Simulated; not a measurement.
# SiC: properties at the relaxed cell, part 2 of 2

The task, for SiC: compare with the cell as listed and compute the optical spectrum.

DFT PBE, scalar-relativistic, plane waves, PAW. The steps go on from the part before.

## Step 5: Dielectric function, independent particles

Contents of input.yaml:

```yaml
crystal:
  lattice:
    - [3.0952505189, 0.0, 0.0]
    - [-1.5476252595, 2.6805655805, 0.0]
    - [0.0, 0.0, 20.2423696133]
  atoms:
    - { symbol: Si, position: [0.3333333333, 0.6666666667, 0.2501045303] }
    - { symbol: Si, position: [0.6666666667, 0.3333333333, 0.7501045303] }
    - { symbol: Si, position: [0.3333333333, 0.6666666667, 0.6249934104] }
    - { symbol: Si, position: [0.6666666667, 0.3333333333, 0.1249934104] }
    - { symbol: Si, position: [0.0, 0.0, 9.08602e-05] }
    - { symbol: Si, position: [0.0, 0.0, 0.5000908602] }
    - { symbol: Si, position: [0.3333333333, 0.6666666667, 0.8751806139] }
    - { symbol: Si, position: [0.6666666667, 0.3333333333, 0.3751806139] }
    - { symbol: C, position: [0.3333333333, 0.6666666667, 0.9689188762] }
    - { symbol: C, position: [0.6666666667, 0.3333333333, 0.4689188762] }
    - { symbol: C, position: [0.0, 0.0, 0.0938595855] }
    - { symbol: C, position: [0.0, 0.0, 0.5938595855] }
    - { symbol: C, position: [0.3333333333, 0.6666666667, 0.3441181454] }
    - { symbol: C, position: [0.6666666667, 0.3333333333, 0.8441181454] }
    - { symbol: C, position: [0.3333333333, 0.6666666667, 0.718733978] }
    - { symbol: C, position: [0.6666666667, 0.3333333333, 0.218733978] }
basis:
  ecutwfc: 420
kpoints:
  mp_grid: { grid: [12, 12, 2] }
hamiltonian:
  xc: pbe
scf:
  occupations: { method: gaussian, width: 0.02 }
  n_extra_bands: 64
output:
  forces: false
  stress: false
  eigenvalues: true
  optics: { e_range: [0, 14], sigma: 0.1, nscf_kmesh: { grid: [18, 18, 3] } }
checkpoint:
  read: start.run
  write: ck
  compress: false
  write_wavefunctions: false
  write_every: 100000
```

On the command line:

```bash
$ dft run input.yaml --threads 4 --pin off --max-ram 10240MiB --backend cpu --events-out ev --progress --plain --runs-dir out
```

The log of the run:

```text
Warning: checkpoint.read: basis.xc_grid differs: saved 2, current 1 (points along each axis for each point of the dense box; where the key is left out runs that use forces, runs that use the stress, dielectric runs by a finite field, finite-displacement phonons, runs of phonons.displacement_patterns under a GGA or a meta-GGA, phonons by method: dfpt, dielectric runs by the response, runs on support functions, runs on PAW files under a meta-GGA or a hybrid on one, runs at kind: all_electron or under a hybrid on a GGA, runs under a text's formulas of a gradient, and runs on PAW files that evaluate rPW86 or Becke's exchange or LYP's correlation can take a finer level, which can go by the root key accuracy; a number is taken as typed: the saved number, typed, holds this deck to the state's level, where the deck is accepted there); the SCF iterates at this deck's level from the saved density; a trajectory continued from that state goes on on another energy surface; basis.xc_grid: 2, typed and accepted, keeps it on the saved one
Warning: RAYON_NUM_THREADS=4 ignored (pool sized by the plan → 4); use --threads N
scf.n_extra_bands = 64 over 32 filled bands (N_el = 64.0): the run solves 96 bands
Engine: dft, x86_64-unknown-linux-gnu
Pseudopotentials: kind: paw
Pseudopotential: Si, paw, valence charge 4, recommended cutoff 420 eV (normal), Si.paw
Pseudopotential: C, paw, valence charge 4, recommended cutoff 420 eV (normal), C.paw
Functional definition: PBE
  parameter kappa = 0.804
  parameter beta = 0.06672455060314922
  exchange = pbe_x(kappa = kappa, mu = beta*pi^2/3)
  correlation = pbe_c(beta = beta)
Crystal: 16 atoms, lattice volume = 167.951 Å³
Basis set: ecut = 420 eV, 3283 PW (Γ)
Bands: 96, of which v1, the nominal top of the filled ones, is band 32 counted from 1 (31 counted from 0)
Symmetry: 12 space group operations
Space group: P63mc (ITA 186), of the structure as read, at distance tolerance 5.5e-5 Å
k-points: 38 of 288
Non-local potential: Si, projectors of the file, l = 0: 2, l = 1: 2, l = 2: 2
Non-local potential: C, projectors of the file, l = 0: 2, l = 1: 2, l = 2: 1
PAW form: soft (Blöchl's): semilocal exchange-correlation on the pseudo side does not see the compensation charge
PAW one-centre angular grid: Si, 110 points (default); XC on 64 Gauss nodes
PAW one-centre angular grid: C, 110 points (default); XC on 64 Gauss nodes
Initial density: read from a saved state, or passed on in memory by an earlier SCF of this step, an earlier step, the calling program or the single point that the run made first
Initial wavefunctions: pseudopotential atomic-orbital guess
Functional: x = pbe(κ = 0.804, μ = 0.2195149727645171), c = pbe(β = 0.06672455060314922)
iter 1 solved again at ethr=6.90e-8 eV; its pass at ethr=3.10e-3 eV (dr2=4.41e-5 eV) is discarded
SCF iter   1: F=—  HF=-7097.290611 eV  |F-HF|=—  |Δ(HF+E_count)|=         —  Δρ=5.35e-6  dr2=5.03e-8  ethr=6.90e-8  ⟨swp⟩=7.4  Hψ=29240  notcnv=0
preconditioner: auto → none  [insulator: Δε(μ)=1.778 eV  Ē_g=18.578 eV  σ=0.020 eV  W_gap=1.00  n_scr=14 (ndim 8)  ℏωp=22.9 eV  f_vac=0.000  D(μ)=0.00/eV (n_scr^D=0)  ε∞_Penn≈2.5]
SCF iter   2: F=—  HF=-7097.290693 eV  |F-HF|=—  |Δ(HF+E_count)|=   8.22e-5  Δρ=2.56e-6  dr2=1.10e-8  ethr=7.86e-11  ⟨swp⟩=2.3  Hψ=4684  notcnv=0
SCF iter   3: F=—  HF=-7097.290693 eV  |F-HF|=—  |Δ(HF+E_count)|=  1.10e-10  Δρ=5.54e-7  dr2=1.38e-9  ethr=1.71e-11  ⟨swp⟩=1.2  Hψ=3536  notcnv=0
SCF iter   4: F=—  HF=-7097.290693 eV  |F-HF|=—  |Δ(HF+E_count)|=  2.14e-10  Δρ=1.50e-7  dr2=1.26e-10  ethr=2.16e-12  ⟨swp⟩=1.1  Hψ=3465  notcnv=0
SCF iter   5: F=—  HF=-7097.290693 eV  |F-HF|=—  |Δ(HF+E_count)|=  2.09e-11  Δρ=5.60e-8  dr2=1.37e-11  ethr=1.00e-12  ⟨swp⟩=1.0  Hψ=3349  notcnv=0
SCF iter   6: F=-7097.290693 eV  HF=-7097.290693 eV  |F-HF|=9.09e-13  |Δ(HF+E_count)|=  3.64e-12  Δρ=1.84e-8  dr2=5.58e-13  ethr=1.00e-12  ⟨swp⟩=4.8  Hψ=7979  notcnv=0
SCF 1 converged in 6 iterations: F = -7097.290693 eV  dr2 = 5.58e-13
NSCF: frozen V_eff on 74 k-points
Optics k sum: 0 of 74 k-points
[...]
NSCF: frozen V_eff on 1 k-points
NSCF: frozen V_eff on 1 k-points
NSCF: frozen V_eff on 1 k-points
SCF converged after 6 iterations
Free energy (F): -7097.290693 eV
Harris-Foulkes:  -7097.290693 eV  (|F-HF|=9.09e-13)
Internal energy: -7097.290693 eV  (E = F + TS)
E sigma→0 (E₀):  -7097.290693 eV
Fermi energy:    10.221553 eV
--- Per-component energies (eV) ---
  E_band       = 220.295516
  E_kinetic    = 1079.515103
  E_local      = -843.886177  (includes V_loc(G=0)·N_el)
  E_nonlocal   = 413.301213
  E_hartree    = 258.406854
  E_xc         = -842.001673
  E_vxc        = -872.327226  (∫ρ·V_xc dr)
  E_paw        = -4896.157973  (= ΣΔE_a)
  E_vpaw       = -73.121199  (= ΣTr[D̂ρ^β])
  E_aug_tail   = 0.000093  (compensation charges beyond the density's cutoff)
  E_ewald      = -2266.468132
  E_smearing   = -0.000000  (= −TS)
  E_closure    = 0.000000  (closes the sum)
  Σ components = -7097.290693   (vs F -7097.290693, Δ=0.00e0)
--- Band table (eV; the first three rows and the last of 38) ---
  k-point 0: bands = ["-5.9980", "-5.7147", "-5.6783", "-4.8250", "-4.8070", "-3.4954", "-3.4659", "-2.4847", "0.8390", "2.3018", "2.3390", "5.0210", "5.0411", "7.8077", "7.8351", "8.2107", "8.2107", "8.3025", "8.3025", "8.3910", "8.3910", "8.6711", "8.6711", "8.7370", "8.7370", "9.0977", "9.0977", "9.1567", "9.1567", "9.3057", "9.3327", "9.3327", "14.4141", "14.4787", "14.8029", "15.0653", "15.2575", "15.5008", "15.6300", "15.9454", "16.2451", "16.2451", "16.2690", "16.2690", "16.5762", "16.7294", "16.7294", "16.7732", "16.7732", "16.8080", "16.8080", "16.8395", "16.8627", "16.8627", "16.9922", "17.3706", "17.3706", "17.5081", "17.5081", "18.3274", "18.5663", "19.1085", "19.6435", "19.6929", "21.6277", "21.6277", "22.2407", "22.2407", "22.5198", "22.5198", "23.1238", "23.1238", "23.2893", "23.2893", "23.4071", "23.6126", "24.1227", "24.1227", "24.6907", "24.8854", "24.9352", "25.2832", "25.3454", "25.3454", "25.4863", "26.1807", "26.2093", "26.2093", "26.4376", "26.5681", "26.5681", "27.1141", "27.4761", "27.5019", "27.5019", "28.9777"]
  k-point 1: bands = ["-5.9226", "-5.9226", "-5.3245", "-5.3245", "-4.1878", "-4.1878", "-2.8086", "-2.8086", "1.2854", "1.2854", "3.6165", "3.6165", "6.4715", "6.4715", "8.2415", "8.2415", "8.2415", "8.2415", "8.5077", "8.5077", "8.5077", "8.5077", "8.8789", "8.8789", "8.9223", "8.9223", "8.9223", "8.9223", "9.2785", "9.2785", "9.2785", "9.2785", "14.4417", "14.4417", "14.9098", "14.9098", "15.4612", "15.4612", "15.7317", "15.7317", "16.2619", "16.2619", "16.2619", "16.2619", "16.5686", "16.5686", "16.6989", "16.6989", "16.6989", "16.6989", "16.8882", "16.8882", "16.8882", "16.8882", "17.4331", "17.4331", "17.4331", "17.4331", "17.6914", "17.6914", "18.9557", "18.9557", "19.6635", "19.6635", "21.8785", "21.8785", "21.8785", "21.8785", "22.7333", "22.7333", "22.7333", "22.7333", "23.5086", "23.5086", "23.8980", "23.8980", "23.8980", "23.8980", "24.7255", "24.7255", "25.1529", "25.1529", "25.4992", "25.4992", "25.4992", "25.4992", "25.8085", "25.8085", "26.6497", "26.6497", "27.3703", "27.3703", "27.3703", "27.3703", "28.5109", "28.5109"]
  k-point 2: bands = ["-5.8787", "-5.5964", "-5.5597", "-4.7097", "-4.6914", "-3.3865", "-3.3569", "-2.3844", "0.9475", "2.3907", "2.4281", "5.0570", "5.0780", "7.5257", "7.6302", "7.6841", "7.7121", "7.7797", "7.9734", "8.0995", "8.1680", "8.1802", "8.2388", "8.5300", "8.5804", "8.7009", "8.7404", "8.9073", "9.0249", "9.0735", "9.2321", "9.2861", "14.7301", "14.8192", "15.0287", "15.3070", "15.4061", "15.7198", "15.7289", "15.9526", "16.0338", "16.1333", "16.3256", "16.4180", "16.4405", "16.4531", "16.5827", "16.6697", "16.8567", "16.8755", "16.9641", "17.0827", "17.1035", "17.1627", "17.3270", "17.3634", "17.5507", "17.6905", "17.9477", "18.3391", "18.5876", "19.4301", "19.6515", "20.0084", "20.7168", "20.9917", "21.4839", "21.8855", "21.8971", "22.2233", "22.6270", "23.1776", "23.4446", "23.8658", "24.0439", "24.1301", "24.4516", "24.4912", "24.9549", "24.9752", "25.1322", "25.6464", "25.7975", "25.9149", "26.0751", "26.2163", "26.4432", "26.5633", "26.9898", "27.0878", "27.1151", "27.6683", "27.7928", "27.9817", "28.1175", "28.6351"]
  k-point 37: bands = ["-1.5308", "-1.5308", "-1.4168", "-1.4168", "-1.3977", "-1.3977", "-1.3498", "-1.3498", "1.8758", "1.8758", "2.1123", "2.1123", "2.1426", "2.1426", "2.5617", "2.5617", "3.4348", "3.4348", "4.0449", "4.0449", "4.2842", "4.2842", "4.7447", "4.7447", "6.1649", "6.1649", "6.5574", "6.5574", "6.7459", "6.7459", "7.3370", "7.3370", "12.9120", "12.9120", "13.2501", "13.2501", "14.0692", "14.0692", "15.5043", "15.5043", "15.7377", "15.7377", "17.8524", "17.8524", "18.1549", "18.1549", "18.3104", "18.3104", "19.3607", "19.3607", "19.5192", "19.5192", "19.6480", "19.6480", "19.8747", "19.8747", "20.4411", "20.4411", "20.4416", "20.4416", "20.6117", "20.6117", "21.2685", "21.2685", "21.7143", "21.7143", "22.0067", "22.0067", "22.1084", "22.1084", "22.4938", "22.4938", "23.9696", "23.9696", "24.2108", "24.2108", "24.8247", "24.8247", "25.6134", "25.6134", "29.4958", "29.4958", "30.3478", "30.3478", "30.5093", "30.5093", "30.5886", "30.5886", "30.9165", "30.9165", "31.4100", "31.4100", "31.4156", "31.4156", "32.1546", "32.1546"]
```

It took 14 min on 4 threads of AMD EPYC (Zen 3), shared host; peak memory 3.3 GiB.

start.run is the saved state of the run that this one goes on from.

This is the independent-particle response: no local fields and no excitons. The solved bands cover transitions up to 12.0 eV in what follows. From optics.tsv, light polarised along x:

```
E (eV)     ε₁     ε₂
   0.6   7.31   0.00
   1.2   7.45   0.00
   1.8   7.70   0.00
   2.4   8.10   0.00
   3.0   8.74   0.01
   3.6   9.70   0.23
   4.2  11.12   0.34
   4.8  14.09   1.72
   5.4  16.44   5.72
   6.0  17.13  13.20
   6.6   9.85  20.62
   7.2  -0.48  14.32
   7.8   0.41  13.09
   8.4  -2.22  13.05
   9.0  -4.92   9.61
   9.6  -5.23   6.78
  10.2  -4.66   5.01
  10.8  -3.90   3.88
  11.4  -3.22   2.95
  12.0  -3.01   2.63
```

## Step 6: Results

What follows sums up all 2 parts.

| quantity | value |
| --- | --- |
| listed cell | 1.8 meV/atom above the relaxed cell, 3.4 GPa, gap 1.78 eV |
| listed cell, atoms relaxed | 1.7 meV/atom above the relaxed cell, 3.4 GPa, gap 1.77 eV |
| highest peak of ε₂ (x) | 22.7 at 6.8 eV |
| reflectivity at 2.2 eV (x) | 0.23 |
| ε₁ at zero energy (x) | 7.26 |
| α passes 10⁴ cm⁻¹ (x) | at 3.6 eV |
| step 4, run with dispersion d3bj (against step 3) | -301.3 meV/atom; the pressure goes from 3.4 to -1.3 GPa |

In words: The listed cell costs 1.7 meV/atom and carries a pressure of 3.4 GPa at this level. Absorption along x passes 10⁴ cm⁻¹ at 3.6 eV, beside a least direct gap of 2.86 eV on the SCF mesh; the indirect gap of 1.78 eV gives no absorption without phonons. The energies are Kohn-Sham differences, with no quasiparticle shift and no excitons. With a semilocal gap the spectrum usually lies too low in energy, while excitons would move weight downwards.
